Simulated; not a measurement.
# MgO2: the cost of one run

Program: an electronic-structure code. Level of theory: DFT r2SCAN, scalar-relativistic, plane waves, PAW. These are calculated values, not measurements.

## (1) The starting structure

It takes space group R-3m (No. 166, trigonal). Conventional cell: a = 3.210 Å, b = 3.210 Å, c = 10.482 Å, α = 90.00°, β = 90.00°, γ = 120.00°. Around Mg (site symmetry -3m) lie 6 O at 2.11 Å. O (site symmetry 3m) has 1 O at 1.49 Å and 3 Mg at 2.11 Å as nearest neighbours.

Structure file:

```
Mg O
1.0
     1.60476    0.92651    3.49398
    -1.60476    0.92651    3.49398
     0.00000   -1.85302    3.49398
Mg O
1 2
Direct
  0.00000 0.00000 0.00000
  0.42879 0.42879 0.42879
  0.57121 0.57121 0.57121
```

It goes back to an entry of the Materials Project, which need not be the stable form.

The cell is taken as given, not relaxed at this level.

## (2) Zero of energy

The reference gives a free energy of -3063.7041 eV, pressure -5.44 GPa, largest force 0.216 eV/Å and gap on the mesh 2.95 eV. It was computed beforehand with the settings of the runs below.

## (3) Setting up an energy map of one atom

Atom 2 (O) is moved by p along (1.000, 0.000, 0.000) and q along (0.000, 0.000, 1.000) (Å), all else fixed; its images in the other cells move with it. Points alike by symmetry are run once.

## (4) At p = -0.450, q = -0.450

input.yaml

```yaml
crystal:
  lattice:
    - [1.604761016, 0.9265092046, 3.4939788749]
    - [-1.604761016, 0.9265092046, 3.4939788749]
    - [0.0, -1.8530184092, 3.4939788749]
  atoms:
    - { symbol: Mg, position: [0.0, 0.0, 0.0] }
    - { symbol: O, position: [0.2456472092, 0.5260627948, 0.385855002] }
    - { symbol: O, position: [0.571214, 0.571214, 0.571214] }
basis:
  ecutwfc: 500
kpoints:
  mp_grid: { grid: [12, 12, 12] }
hamiltonian:
  xc: r2scan
scf:
  occupations: { method: gaussian, width: 0.05 }
output:
  forces: true
  stress: true
  eigenvalues: true
```

Run with:

```console
$ dft run input.yaml --threads 1 --pin off --max-ram 2560MiB --backend cpu --events-out ev --progress --plain --runs-dir out
```

Q: Estimate wall time and peak memory on 1 thread of Intel Xeon Platinum 8488C (Sapphire Rapids), shared host.

About 51 s, with a peak of 0.95 GiB.
